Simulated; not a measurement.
# Tm2Mg: a trial structure relaxed, part 2 of 2

Where does this trial cell of Tm2Mg go when cell and atoms are let free?

DFT PBE, scalar-relativistic, plane waves, PAW; 4f electrons in the core of a trivalent norm-conserving potential. The steps go on from the part before.

### Step 4. Relaxation on the finer mesh

The end of the coarse run is made exact in the group found at a tolerance of 0.06 Å and reduced to its primitive cell.

File input.yaml:

```yaml
crystal:
  lattice:
    - [0.0, 3.6219091619, 3.6219091619]
    - [3.6219091619, 0.0, 3.6219091619]
    - [3.6219091619, 3.6219091619, 0.0]
  atoms:
    - { symbol: Tm, position: [0.75, 0.75, 0.75] }
    - { symbol: Tm, position: [0.25, 0.25, 0.25] }
    - { symbol: Mg, position: [0.0, 0.0, 0.0] }
basis:
  ecutwfc: 690
kpoints:
  mp_grid: { grid: [12, 12, 12] }
hamiltonian:
  xc: pbe
  pseudopotentials:
    kind: paw
    paw: { Tm: "pseudopotentials/pbe/nc/lanthanide_3plus/Tm.nc.paw" }
scf:
  occupations: { method: gaussian, width: 0.1 }
output:
  forces: true
  stress: true
  eigenvalues: true
relax:
  adjacent_minimum: "off"
  f_tol: 0.01
  max_steps: 80
  cell: { stress_tol: 0.05 }
```

On the command line:

```sh
dft run input.yaml --threads 1 --pin off --max-ram 2560MiB --backend cpu --events-out ev --progress --plain --runs-dir out
```

The program printed, shortened:

```text
Warning: RAYON_NUM_THREADS=1 ignored (pool sized by the plan → 1); use --threads N
Tm: read from a norm-conserving record beside PAW files; such a site has no one-centre terms, and under a hybrid no exact exchange with its core (scaled_semilocal), whatever hamiltonian.pseudopotentials.frozen_core_exchange says
[...]
Pseudopotentials: kind: paw
Pseudopotential: Tm, nc, valence charge 11, recommended cutoff 680.284656 eV (normal), <dir>
Pseudopotential: Mg, paw, valence charge 10, recommended cutoff 420 eV (normal), Mg.paw
Functional definition: PBE
[...]
Crystal: 3 atoms, lattice volume = 95.026 Å³
Basis set: ecut = 690 eV, 3839 PW (Γ), exchange–correlation on 90×90×90 points (8 copies of the dense FFT grid, shifted against one another)
Bands: 20, of which v1, the nominal top of the filled ones, is band 16 counted from 1 (15 counted from 0)
Symmetry: 48 space group operations
[...]
  P = ⅓ Tr σ = 0.0033 GPa (0.033 kbar)
--- Band table (eV; the first three rows and the last of 72) ---
  k-point 0: bands = ["-67.7815", "-46.0062", "-45.9860", "-34.5366", "-34.5366", "-34.5366", "-18.8277", "-18.8277", "-18.8277", "-18.6789", "-18.6789", "-18.6789", "1.6537", "6.4618", "6.4618", "6.4618", "7.0586", "7.0586", "11.0360", "11.0360"]
[...]
--- Relaxed structure (2 steps of the walk, 2 accepted, 1 SCFs on fresh bases) ---
  F+E_penalty+E_count = -4418.19797274 eV   max|allowed force component| = 1.696e-17 eV/Å   (the final SCF, on the basis selected at the relaxed cell)
  cell:  # Å, volume = 96.6420 Å³
    - [-2.0699948883638345e-35, 3.6423239480903553, 3.6423239480903553]
    - [3.6423239480903553, -1.0349974441819168e-34, 3.6423239480903553]
    - [3.6423239480903553, 3.6423239480903553, -3.1846075205597443e-35]
  atoms:
    - { symbol: Tm, position: [0.7500000000000002, 0.7500000000000002, 0.7500000000000002] }
    - { symbol: Tm, position: [0.25, 0.25, 0.25] }
    - { symbol: Mg, position: [5.169737303390092e-36, 1.1078008507264497e-35, -1.9940415313076087e-35] }
```

Wall time 79 s (1 thread of Intel Xeon at 2.50GHz (Skylake/Cascade Lake), shared host); peak memory 0.56 GiB.

The steps of the relaxation:

| step | E - E(step 1) (eV/cell) | largest force component (eV/Å) | pressure (GPa) | volume (Å³) |
| --- | --- | --- | --- | --- |
| 1 | 0.0000 | 0.0000 | 0.60 | 95.03 |
| 2 | -0.0008 | 0.0000 | -0.03 | 96.64 |
| 3 | -0.0030 | 0.0000 | 0.00 | 96.64 |

Step 1 is the start. Step 3 repeats the geometry before it on a plane-wave basis chosen anew for that cell, so its energy need not be comparable with the rows above.

Lengths and angles in the start's conventional setting:

|  | before | after | change |
| --- | --- | --- | --- |
| a (Å) | 7.244 | 7.285 | +0.6 % |
| b (Å) | 7.244 | 7.285 | +0.6 % |
| c (Å) | 7.244 | 7.285 | +0.6 % |
| volume (Å³/atom) | 31.68 | 32.21 | +1.7 % |
| shortest distance (Å) | 3.137 | 3.154 | +0.6 % |
| space group (0.01 Å) | Fm-3m | Fm-3m | same |

The run keeps the 48 symmetry operations of the start, so it could not have lowered the symmetry.

### Step 5. The same system, input altered

File input.yaml:

```yaml
crystal:
  lattice:
    - [0.0, 3.6423239481, 3.6423239481]
    - [3.6423239481, 0.0, 3.6423239481]
    - [3.6423239481, 3.6423239481, 0.0]
  atoms:
    - { symbol: Tm, position: [0.75, 0.75, 0.75] }
    - { symbol: Tm, position: [0.25, 0.25, 0.25] }
    - { symbol: Mg, position: [0.0, 0.0, 0.0] }
basis:
  ecutwfc: 690
kpoints:
  mp_grid: { grid: [12, 12, 12] }
hamiltonian:
  xc: pbe
  pseudopotentials:
    kind: paw
    paw: { Tm: "pseudopotentials/pbe/nc/lanthanide_3plus/Tm.nc.paw" }
scf:
  occupations: { method: gaussian, width: 0.1 }
  max_iter: 75
output:
  forces: true
  eigenvalues: true
  stress: true
magnetization:
  spin_polarized: true
  initial_magnetization: 15
```

On the command line:

```sh
dft run input.yaml --threads 1 --pin off --max-ram 2560MiB --backend cpu --events-out ev --progress --plain --runs-dir out
```

The program printed, shortened:

```text
Warning: RAYON_NUM_THREADS=1 ignored (pool sized by the plan → 1); use --threads N
Tm: read from a norm-conserving record beside PAW files; such a site has no one-centre terms, and under a hybrid no exact exchange with its core (scaled_semilocal), whatever hamiltonian.pseudopotentials.frozen_core_exchange says
[...]
[... 4 set-up lines as earlier in the session ...]
[...]
Crystal: 3 atoms, lattice volume = 96.642 Å³
Basis set: ecut = 690 eV, 3943 PW (Γ), exchange–correlation on 90×90×90 points (8 copies of the dense FFT grid, shifted against one another)
Bands: 29, of which v1, the nominal top of the filled ones, is band 16 counted from 1 (15 counted from 0)
[... 1 set-up line as earlier in the session ...]
Space group: Fm-3m (ITA 225), of the structure as read, at distance tolerance 4.6e-5 Å
[...]
WARN: the starting moments were not kept: the SCF closed with an absolute magnetisation of 4.0e-5 μB, where they sum to 15 μB in size (3 sites). That is at most 0.1 of that sum. Measured as dr2_m measures the in/out step, that magnetisation stands 6.0e-11 eV from none, at or under the [...]
SCF converged after 18 iterations
Magnetization: -0.0000 μB (16.0000 up, 16.0000 down)
Absolute magnetization: 0.0000 μB (∫|ρ↑−ρ↓|, with the PAW one-centre terms)
Spin contamination: 0.0000 ħ² per cell (⟨S²⟩ above its minimum at these occupations)
Per-site moments (μB) at R_I (Å): [(-7.890096131272883e-6, 1.301167340495151), (-7.890096131146931e-6, 1.3011673404951514), (-3.399703367035484e-6, 1.301167340495151)]
Free energy (F): -4418.197973 eV
[...]
E sigma→0 (E₀):  -4418.186087 eV
Entropy (-TS):   -0.023771 eV (-7.924 meV/atom)
Fermi energy:    7.222248 eV
[...]
--- Forces (eV/Å), atoms counted from 1 ---
  atom   1  Tm    -0.00000000    -0.00000000     0.00000000
  atom   2  Tm     0.00000000    -0.00000000     0.00000000
  atom   3  Mg     0.00000000     0.00000000     0.00000000
[...]
--- Stress (GPa, compression-positive) ---
        0.003316      -0.000000      -0.000000
       -0.000000       0.003316       0.000000
        0.000000       0.000000       0.003316
  P = ⅓ Tr σ = 0.0033 GPa (0.033 kbar)
--- Band table (eV; the first three rows and the last of 144) ---
[...]
```

Run time: 1.9 min. Hardware: 1 thread of Intel Xeon at 2.50GHz (Skylake/Cascade Lake), shared host; peak memory 0.82 GiB.

### Step 6. Can this result be trusted?

This run ends as converged, with warnings (mixed paw set, seeded moment not kept). Its log warns: «the starting moments were not kept: the SCF closed with an absolute magnetisation of 4.0e-5 μB, where they sum to 15 μB in size (3 sites) ...»

In the input, magnetization.spin_polarized is true; magnetization.initial_magnetization is 15. A typed moment is only a start; here the run ends at the energy of the run without it (within 1 meV an atom), so the result stands.

No remedy is needed.

| run | ending | energy change | pressure (GPa) | gap (eV) | force (eV/Å) | cycles | time |
| --- | --- | --- | --- | --- | --- | --- | --- |
| step 4 | converged | 0 | 0.0 | 0.00 | 0.00 | - | 79 s |
| altered | converged | 0.0 meV/atom | 0.0 | 0.00 | 0.00 | 18 | 1.9 min |

With the changed spin polarisation the energy stays within 0.5 meV/atom: no moment survives, so both runs end on the same non-magnetic state.

### Step 7. Outcome

What follows sums up all 2 parts. Changes of volume or cell count from the first structure of part 1.

| quantity | value |
| --- | --- |
| symmetry at the end (tolerance 0.05 Å) | space group Fm-3m (No. 225) |
| conventional cell | a = 7.285 Å, b = 7.285 Å, c = 7.285 Å, α = 90.00°, β = 90.00°, γ = 90.00° |
| volume | 32.21 Å³/atom |
| energy over the elements | +0.44 eV/atom |
| gap on the mesh | none (metal) |

In words: The space group Fm-3m (No. 225) is kept, and the volume per atom grows by 38.5 % from the first guess. The formation energy is positive, so the separate elements lie lower. No finished test with a distortion of lower symmetry is shown, so the end may be a saddle point. Spin-orbit coupling is left out for Tm. The lanthanide's 4f electrons sit in the core of its potential, so it is trivalent by construction and shows no f bands or moments.

